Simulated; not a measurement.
# SrAgB: one candidate of a structure search, part 3 of 3

The task: take a trial cell of SrAgB to zero force and stress.

DFT PBE, scalar-relativistic, plane waves, PAW. The steps go on from the part before.

**4. Final relaxation**

The end of the coarse run is made exact in the group found at a tolerance of 0.06 Å and reduced to its primitive cell.

Contents of input.yaml:

```yaml
crystal:
  lattice:
    - [3.9760012791, 0.0, 0.0]
    - [0.0, 3.9760012791, 0.0]
    - [0.0, 0.0, 8.9103669704]
  atoms:
    - { symbol: Sr, position: [0.5, 0.0, 0.7010691906] }
    - { symbol: Sr, position: [0.0, 0.5, 0.2989308094] }
    - { symbol: Ag, position: [0.0, 0.0, 0.0] }
    - { symbol: Ag, position: [0.5, 0.5, 0.0] }
    - { symbol: B, position: [0.0, 0.5, 0.8589411742] }
    - { symbol: B, position: [0.5, 0.0, 0.1410588258] }
basis:
  ecutwfc: 420
kpoints:
  mp_grid: { grid: [10, 10, 4] }
hamiltonian:
  xc: pbe
scf:
  occupations: { method: gaussian, width: 0.1 }
output:
  forces: true
  stress: true
  eigenvalues: true
relax:
  adjacent_minimum: "off"
  f_tol: 0.01
  max_steps: 80
  cell: { stress_tol: 0.05 }
```

Run with:

```bash
dft run input.yaml --threads 1 --pin off --max-ram 2560MiB --backend cpu --events-out ev --progress --plain --runs-dir out
```

Log:

```text
Warning: RAYON_NUM_THREADS=1 ignored (pool sized by the plan → 1); use --threads N
Engine: dft, x86_64-unknown-linux-gnu
Pseudopotentials: kind: paw
Pseudopotential: Sr, paw, valence charge 10, recommended cutoff 420 eV (normal), Sr.paw
Pseudopotential: Ag, paw, valence charge 19, recommended cutoff 420 eV (normal), Ag.paw
Pseudopotential: B, paw, valence charge 3, recommended cutoff 420 eV (normal), B.paw
Functional definition: PBE
  parameter kappa = 0.804
  parameter beta = 0.06672455060314922
  exchange = pbe_x(kappa = kappa, mu = beta*pi^2/3)
  correlation = pbe_c(beta = beta)
Crystal: 6 atoms, lattice volume = 140.860 Å³
Basis set: ecut = 420 eV, 2757 PW (Γ), exchange–correlation on 54×54×120 points (8 copies of the dense FFT grid, shifted against one another)
Bands: 39, of which v1, the nominal top of the filled ones, is band 32 counted from 1 (31 counted from 0)
Symmetry: 16 space group operations
Space group: P4/nmm (ITA 129), of the structure as read, at distance tolerance 5.2e-5 Å
k-points: 63 of 400
Non-local potential: Sr, projectors of the file, l = 0: 3, l = 1: 2, l = 2: 2
Non-local potential: Ag, projectors of the file, l = 0: 3, l = 1: 2, l = 2: 2, l = 3: 1
Non-local potential: B, projectors of the file, l = 0: 2, l = 1: 2, l = 2: 1
PAW form: soft (Blöchl's): semilocal exchange-correlation on the pseudo side does not see the compensation charge
PAW one-centre angular grid: Sr, 110 points (default); XC on 64 Gauss nodes
PAW one-centre angular grid: Ag, 590 points (default); XC on 64 Gauss nodes
PAW one-centre angular grid: B, 110 points (default); XC on 64 Gauss nodes
Initial density: superposition of atomic densities (neutral atoms: chi_scale 0, normalization atom), corrected by the library's trained network
Initial wavefunctions: pseudopotential atomic-orbital guess
Functional: x = pbe(κ = 0.804, μ = 0.2195149727645171), c = pbe(β = 0.06672455060314922)
SCF iter   1: F=—  HF=-22578.867214 eV  |F-HF|=—  |Δ(HF+E_count)|=         —  Δρ=4.41e-3  dr2=2.28e-1  ethr=1.77e-3  ⟨swp⟩=10.3  Hψ=12378  notcnv=0
preconditioner: auto → Kerker (q_TF=auto, 2.392 Å⁻¹)  [metal: Δε(μ)=0.019 eV  Ē_g=10.385 eV  σ=0.100 eV  W_gap=0.11  n_scr=38 (ndim 8)  ℏωp=20.8 eV  f_vac=0.000  D(μ)=3.70/eV (n_scr^D=26)]
SCF iter   2: F=—  HF=-22578.857499 eV  |F-HF|=—  |Δ(HF+E_count)|=   9.72e-3  Δρ=2.33e-3  dr2=6.79e-2  ethr=3.56e-4  ⟨swp⟩=1.1  Hψ=2966  notcnv=0  defer=1
SCF iter   3: F=—  HF=-22578.852086 eV  |F-HF|=—  |Δ(HF+E_count)|=   5.41e-3  Δρ=1.41e-3  dr2=1.61e-2  ethr=1.06e-4  ⟨swp⟩=1.0  Hψ=2347  notcnv=0  defer=1
SCF iter   4: F=—  HF=-22578.850305 eV  |F-HF|=—  |Δ(HF+E_count)|=   1.78e-3  Δρ=3.77e-4  dr2=5.97e-4  ethr=2.52e-5  ⟨swp⟩=1.7  Hψ=2419  notcnv=0  defer=1
SCF iter   5: F=—  HF=-22578.850253 eV  |F-HF|=—  |Δ(HF+E_count)|=   5.21e-5  Δρ=1.48e-4  dr2=3.73e-5  ethr=9.33e-7  ⟨swp⟩=2.5  Hψ=3628  notcnv=0  defer=1
SCF iter   6: F=—  HF=-22578.850224 eV  |F-HF|=—  |Δ(HF+E_count)|=   2.84e-5  Δρ=4.04e-5  dr2=3.44e-6  ethr=5.82e-8  ⟨swp⟩=2.0  Hψ=3741  notcnv=0  defer=1
SCF iter   7: F=—  HF=-22578.850225 eV  |F-HF|=—  |Δ(HF+E_count)|=   5.23e-7  Δρ=1.22e-5  dr2=3.81e-7  ethr=5.37e-9  ⟨swp⟩=2.4  Hψ=3797  notcnv=0  defer=1
SCF iter   8: F=-22578.850225 eV  HF=-22578.850225 eV  |F-HF|=1.14e-8  |Δ(HF+E_count)|=   2.63e-8  Δρ=3.74e-6  dr2=4.61e-8  ethr=1.56e-10  ⟨swp⟩=12.1  Hψ=11999  notcnv=0
SCF 1 converged in 8 iterations: F = -22578.850225 eV  dr2 = 4.61e-8
relax step   1: F+E_penalty+E_count = -22578.85022480 eV  Δ(F+E_penalty+E_count) = +0.000e0 eV  max|allowed force component| = 9.094e-3 eV/Å  Δτ_max = 0.0000 Å  P = -0.053 GPa  Ω = 140.860 Å³  (8 SCF iters, dr2 threshold 1.00e-7 eV, accepted)
Crystal: 6 atoms, lattice volume = 140.433 Å³
Basis set: ecut = 420 eV, 2725 PW (Γ), exchange–correlation on 54×54×120 points (8 copies of the dense FFT grid, shifted against one another)
Initial density: handed on by an earlier stage of this run
Initial wavefunctions: those handed on with the density
iter 1 solved again at ethr=4.53e-6 eV; its pass at ethr=3.10e-3 eV (dr2=2.90e-3 eV) is discarded
SCF iter   1: F=—  HF=-22578.850874 eV  |F-HF|=—  |Δ(HF+E_count)|=         —  Δρ=5.47e-4  dr2=3.09e-3  ethr=4.53e-6  ⟨swp⟩=2.1  Hψ=11201  notcnv=0
preconditioner: auto → Kerker (q_TF=auto, 2.393 Å⁻¹)  [metal: Δε(μ)=0.013 eV  Ē_g=10.293 eV  σ=0.100 eV  W_gap=0.07  n_scr=38 (ndim 8)  ℏωp=20.8 eV  f_vac=0.000  D(μ)=3.65/eV (n_scr^D=26)]
SCF iter   2: F=—  HF=-22578.850640 eV  |F-HF|=—  |Δ(HF+E_count)|=   2.34e-4  Δρ=2.75e-4  dr2=7.25e-4  ethr=4.53e-6  ⟨swp⟩=1.0  Hψ=2457  notcnv=0
SCF iter   3: F=—  HF=-22578.850564 eV  |F-HF|=—  |Δ(HF+E_count)|=   7.66e-5  Δρ=1.58e-4  dr2=2.32e-4  ethr=1.13e-6  ⟨swp⟩=2.2  Hψ=4105  notcnv=0
SCF iter   4: F=—  HF=-22578.850544 eV  |F-HF|=—  |Δ(HF+E_count)|=   2.00e-5  Δρ=5.71e-5  dr2=9.41e-6  ethr=3.62e-7  ⟨swp⟩=1.8  Hψ=2684  notcnv=0
SCF iter   5: F=—  HF=-22578.850511 eV  |F-HF|=—  |Δ(HF+E_count)|=   3.32e-5  Δρ=1.86e-5  dr2=1.60e-6  ethr=1.47e-8  ⟨swp⟩=2.2  Hψ=3466  notcnv=0
SCF iter   6: F=—  HF=-22578.850510 eV  |F-HF|=—  |Δ(HF+E_count)|=   1.11e-7  Δρ=8.63e-6  dr2=1.70e-7  ethr=2.50e-9  ⟨swp⟩=2.3  Hψ=3811  notcnv=0
SCF iter   7: F=-22578.850510 eV  HF=-22578.850510 eV  |F-HF|=2.52e-9  |Δ(HF+E_count)|=   2.52e-8  Δρ=1.49e-6  dr2=6.43e-9  ethr=5.85e-11  ⟨swp⟩=6.4  Hψ=10533  notcnv=0
SCF 2 converged in 7 iterations: F = -22578.850510 eV  dr2 = 6.43e-9
relax step   2: F+E_penalty+E_count = -22578.85051036 eV  Δ(F+E_penalty+E_count) = -2.856e-4 eV  max|allowed force component| = 3.699e-3 eV/Å  Δτ_max = 0.0046 Å  P = +0.021 GPa  Ω = 140.433 Å³  energy of the carried Pulay correction = +1.146e-4 eV  (7 SCF iters, dr2 threshold 3.74e-8 eV, accepted)
Initial wavefunctions: pseudopotential atomic-orbital guess (no wavefunctions were taken with the density)
iter 1 solved again at ethr=1.76e-6 eV; its pass at ethr=3.10e-3 eV (dr2=1.12e-3 eV) is discarded
SCF iter   1: F=—  HF=-22578.850421 eV  |F-HF|=—  |Δ(HF+E_count)|=         —  Δρ=8.00e-6  dr2=4.41e-8  ethr=1.76e-6  ⟨swp⟩=3.0  Hψ=18155  notcnv=0
eigensolver tolerance schedule: the retry pair's looser diagonalisation over-reported the residual by 25485.00 of it (diagonalisation noise at an unbounded share of the residual, at the tolerance the schedule requests for it); recorded, not acted on — ethr = c·dr2/N_el stays at c = 1.0e-1
preconditioner: auto → Kerker (q_TF=auto, 2.393 Å⁻¹)  [metal: Δε(μ)=0.014 eV  Ē_g=10.305 eV  σ=0.100 eV  W_gap=0.08  n_scr=38 (ndim 8)  ℏωp=20.8 eV  f_vac=0.000  D(μ)=3.71/eV (n_scr^D=26)]
SCF iter   2: F=—  HF=-22578.850395 eV  |F-HF|=—  |Δ(HF+E_count)|=   2.62e-5  Δρ=4.00e-6  dr2=1.69e-8  ethr=6.90e-11  ⟨swp⟩=4.1  Hψ=7364  notcnv=0
SCF iter   3: F=—  HF=-22578.850395 eV  |F-HF|=—  |Δ(HF+E_count)|=   2.38e-9  Δρ=2.60e-6  dr2=8.39e-9  ethr=2.64e-11  ⟨swp⟩=1.0  Hψ=2457  notcnv=0
SCF iter   4: F=—  HF=-22578.850395 eV  |F-HF|=—  |Δ(HF+E_count)|=   1.96e-9  Δρ=3.75e-7  dr2=3.42e-10  ethr=1.31e-11  ⟨swp⟩=2.0  Hψ=3809  notcnv=0
SCF iter   5: F=—  HF=-22578.850395 eV  |F-HF|=—  |Δ(HF+E_count)|=  3.64e-12  Δρ=2.91e-7  dr2=1.75e-10  ethr=1.00e-12  ⟨swp⟩=2.2  Hψ=3362  notcnv=0
SCF iter   6: F=-22578.850395 eV  HF=-22578.850395 eV  |F-HF|=0.00e0  |Δ(HF+E_count)|=  2.18e-11  Δρ=8.31e-8  dr2=8.72e-12  ethr=1.00e-12  ⟨swp⟩=5.5  Hψ=10539  notcnv=0
SCF 3 converged in 6 iterations: F = -22578.850395 eV  dr2 = 8.72e-12
relax step   3: F+E_penalty+E_count = -22578.85039470 eV  Δ(F+E_penalty+E_count) = +1.157e-4 eV  max|allowed force component| = 3.685e-3 eV/Å  Δτ_max = 0.0000 Å  P = +0.021 GPa  Ω = 140.433 Å³  stress off target by 3.97e-2 GPa  SCF on the basis re-selected at this cell (its energy is not comparable with the rows above)  (6 SCF iters)
basis re-selected at this cell: Δ(F+E_penalty+E_count) = +1.157e-4 eV, ΔP = -0.000 GPa vs the last step (what re-selecting the basis moved, of the pressure what is left beyond the Pulay correction that the steps carried, after the strain that the cell walked since its last selection, with what the two solves' SCF thresholds leave and, on support functions, any second-order correction that the steps lacked; it is no measure of the basis error at this ecutwfc). This SCF's stress stands 3.97e-2 GPa from its target on what of the cell is left free (relax.cell.stress_tol is 5.00e-2 GPa) and its largest allowed force component is 3.68e-3 eV/Å (relax.f_tol is 1.00e-2 eV/Å): within both
SCF converged after 6 iterations
Free energy (F): -22578.850395 eV
Harris-Foulkes:  -22578.850395 eV  (|F-HF|=0.00e0)
Internal energy: -22578.831867 eV  (E = F + TS)
E sigma→0 (E₀):  -22578.841131 eV
Entropy (-TS):   -0.018528 eV (-3.088 meV/atom)
Fermi energy:    9.088434 eV
--- Per-component energies (eV) ---
  E_band       = -964.015245
  E_kinetic    = 1623.778810
  E_local      = -12762.746882  (includes V_loc(G=0)·N_el)
  E_nonlocal   = 584.168106
  E_hartree    = 5678.421041
  E_xc         = -777.071875
  E_vxc        = -865.723576  (∫ρ·V_xc dr)
  E_paw        = -13344.582290  (= ΣΔE_a)
  E_vpaw       = -900.334605  (= ΣTr[D̂ρ^β])
  E_aug_tail   = 0.000617  (compensation charges beyond the density's cutoff)
  E_ewald      = -3580.799393
  E_smearing   = -0.018528  (= −TS)
  E_closure    = 0.000000  (closes the sum)
  Σ components = -22578.850395   (vs F -22578.850395, Δ=0.00e0)
--- Forces (eV/Å), atoms counted from 1 ---
  atom   1  Sr     0.00000000     0.00000000     0.00273794
  atom   2  Sr     0.00000000     0.00000000    -0.00273794
  atom   3  Ag     0.00000000     0.00000000     0.00000000
  atom   4  Ag     0.00000000     0.00000000    -0.00000000
  atom   5  B      0.00000000     0.00000000    -0.00368499
  atom   6  B      0.00000000     0.00000000     0.00368499
  max |Σ_I F_I| component: 8.41e-17 eV/Å
--- Stress (GPa, compression-positive) ---
        0.039700       0.000000       0.000000
        0.000000       0.039700       0.000000
        0.000000       0.000000      -0.017426
  P = ⅓ Tr σ = 0.0207 GPa (0.207 kbar)
--- Band table (eV; the first three rows and the last of 63) ---
  k-point 0: bands = ["-83.7795", "-83.7626", "-47.2820", "-47.2820", "-47.2126", "-47.1911", "-47.1757", "-47.1757", "-26.4607", "-26.4562", "-8.5765", "-8.4926", "-8.3908", "-8.3908", "-8.3784", "-8.3784", "-0.0167", "0.8988", "2.5170", "2.9347", "2.9347", "3.0424", "4.0727", "4.3029", "4.3029", "4.4500", "4.9636", "5.7826", "6.9173", "8.5016", "8.5016", "9.2430", "9.5419", "10.6531", "10.8655", "11.7101", "11.7101", "13.2188", "13.6104"]
  k-point 1: bands = ["-83.7795", "-83.7626", "-47.2820", "-47.2820", "-47.2126", "-47.1911", "-47.1757", "-47.1757", "-26.4606", "-26.4564", "-8.5693", "-8.5001", "-8.3915", "-8.3915", "-8.3777", "-8.3777", "-0.0083", "0.8977", "2.5170", "2.9344", "2.9344", "3.0587", "3.9874", "4.3029", "4.3029", "4.4504", "4.9636", "5.7825", "7.1640", "8.5048", "8.5048", "8.5553", "10.2774", "10.5365", "10.9893", "11.7087", "11.7087", "13.2453", "13.4946"]
  k-point 2: bands = ["-83.7795", "-83.7626", "-47.2820", "-47.2820", "-47.2126", "-47.1911", "-47.1757", "-47.1757", "-26.4604", "-26.4565", "-8.5601", "-8.5095", "-8.3921", "-8.3921", "-8.3771", "-8.3771", "0.0003", "0.8965", "2.5170", "2.9342", "2.9342", "3.0773", "3.9044", "4.3029", "4.3029", "4.4508", "4.9636", "5.7825", "7.6087", "7.9701", "8.5081", "8.5081", "10.4645", "10.7929", "11.0683", "11.7072", "11.7072", "12.8043", "13.4050"]
  k-point 62: bands = ["-83.7710", "-83.7710", "-47.2941", "-47.2941", "-47.2017", "-47.2017", "-47.1660", "-47.1660", "-26.4334", "-26.4334", "-8.5899", "-8.5899", "-8.5700", "-8.5700", "-8.4746", "-8.4746", "1.5146", "1.5146", "2.5849", "2.5849", "3.8490", "3.8490", "4.0172", "4.0172", "4.6341", "4.6341", "4.8876", "4.8876", "7.6388", "7.6388", "7.7659", "7.7659", "8.0619", "8.0619", "10.7427", "10.7427", "12.4220", "12.4220", "13.9085"]
--- Relaxed structure (2 steps of the walk, 2 accepted, 1 SCFs on fresh bases) ---
  F+E_penalty+E_count = -22578.85039470 eV   max|allowed force component| = 3.685e-3 eV/Å   (the final SCF, on the basis selected at the relaxed cell)
  cell:  # Å, volume = 140.4335 Å³
    - [3.9754282374860415, 4.5991137264826663e-36, 0.0]
    - [4.5991137264826663e-36, 3.9754282374860415, 0.0]
    - [0.0, 0.0, 8.885926958967413]
  atoms:
    - { symbol: Sr, position: [0.5000000000000001, 1.2298930901067571e-36, 0.7006525562326239] }
    - { symbol: Sr, position: [1.3371145389878587e-35, 0.5000000000000001, 0.29934744376737615] }
    - { symbol: Ag, position: [-4.793429479390436e-36, 1.9867503763262995e-36, -4.322897027215879e-35] }
    - { symbol: Ag, position: [0.5000000000000001, 0.5000000000000001, 3.0260279190511153e-34] }
    - { symbol: B, position: [-7.820858624268608e-36, 0.5000000000000001, 0.8584286691872984] }
    - { symbol: B, position: [0.5000000000000001, -2.8382148233232845e-37, 0.14157133081270168] }
```

It took 61 s on 1 thread of Intel Xeon Platinum 8259CL at 2.50GHz (Skylake/Cascade Lake), shared host; peak memory 0.61 GiB.

Step by step:

```
step  E - E(step 1) (eV/cell)  largest force component (eV/Å)  pressure (GPa)  volume (Å³)
   1                   0.0000                          0.0091           -0.05       140.86
   2                  -0.0003                          0.0037            0.02       140.43
   3                  -0.0002                          0.0037            0.02       140.43
```

Step 1 is the start. Step 3 repeats the geometry before it on a plane-wave basis chosen anew for that cell, so its energy need not be comparable with the rows above.

|  | before | after | change |
| --- | --- | --- | --- |
| a (Å) | 3.976 | 3.975 | 0.0 % |
| b (Å) | 3.976 | 3.975 | 0.0 % |
| c (Å) | 8.910 | 8.886 | -0.3 % |
| volume (Å³/atom) | 23.48 | 23.41 | -0.3 % |
| shortest distance (Å) | 2.352 | 2.352 | 0.0 % |
| space group (0.01 Å) | P4/nmm | P4/nmm | same |

The run keeps the 16 symmetry operations of the start, so it could not have lowered the symmetry.

**5. Changing settings: preconditioner none**

Contents of input.yaml:

```yaml
crystal:
  lattice:
    - [3.9754282375, 0.0, 0.0]
    - [0.0, 3.9754282375, 0.0]
    - [0.0, 0.0, 8.885926959]
  atoms:
    - { symbol: Sr, position: [0.5, 0.0, 0.7006525562] }
    - { symbol: Sr, position: [0.0, 0.5, 0.2993474438] }
    - { symbol: Ag, position: [0.0, 0.0, 0.0] }
    - { symbol: Ag, position: [0.5, 0.5, 0.0] }
    - { symbol: B, position: [0.0, 0.5, 0.8584286692] }
    - { symbol: B, position: [0.5, 0.0, 0.1415713308] }
basis:
  ecutwfc: 420
kpoints:
  mp_grid: { grid: [10, 10, 4] }
hamiltonian:
  xc: pbe
scf:
  occupations: { method: gaussian, width: 0.1 }
  mixing: { preconditioner: none }
output:
  forces: true
  eigenvalues: true
  stress: true
```

Run with:

```bash
dft run input.yaml --threads 1 --pin off --max-ram 2560MiB --backend cpu --events-out ev --progress --plain --runs-dir out
```

Log, shortened:

```text
Warning: RAYON_NUM_THREADS=1 ignored (pool sized by the plan → 1); use --threads N
[...]
[... 5 set-up lines as earlier in the session ...]
[...]
Crystal: 6 atoms, lattice volume = 140.433 Å³
[...]
  atom   3  Ag     0.00000000     0.00000000    -0.00000000
  atom   4  Ag     0.00000000     0.00000000     0.00000000
  atom   5  B     -0.00000000     0.00000000    -0.00369068
  atom   6  B     -0.00000000     0.00000000     0.00369068
[...]
--- Stress (GPa, compression-positive) ---
        0.039664       0.000000       0.000000
        0.000000       0.039664       0.000000
        0.000000       0.000000      -0.017269
  P = ⅓ Tr σ = 0.0207 GPa (0.207 kbar)
--- Band table (eV; the first three rows and the last of 63) ---
[...]
```

It took 19 s on 1 thread of Intel Xeon Platinum 8259CL at 2.50GHz (Skylake/Cascade Lake), shared host; peak memory 0.58 GiB.

```tsv
run	ending	energy change	pressure (GPa)	gap (eV)	force (eV/Å)	cycles	time
step 4	converged	0	0.0	0.00	0.00	-	61 s
variant	converged	0.0 meV/atom	0.0	0.00	0.00	9	19 s
```

Same state: the changed mixing leaves the energy within 0.5 meV/atom.

**6. Summary of results**

This closing draws on all 3 parts. Changes of volume or cell count from the first structure of part 1.

```
                              quantity                                                                      value
symmetry at the end (tolerance 0.05 Å)                                               space group P4/nmm (No. 129)
                     conventional cell  a = 3.975 Å, b = 3.975 Å, c = 8.886 Å, α = 90.00°, β = 90.00°, γ = 90.00°
                                volume                                                              23.41 Å³/atom
              energy over the elements                                                              +0.42 eV/atom
                       gap on the mesh                                                               none (metal)
```

**Reading.** The symmetry goes from space group Pmmn (No. 59) to space group P4/nmm (No. 129), and the volume per atom grows by 23.9 % from the first guess. The formation energy is positive, so the separate elements lie lower. No finished test with a distortion of lower symmetry is shown, so the end may be a saddle point.
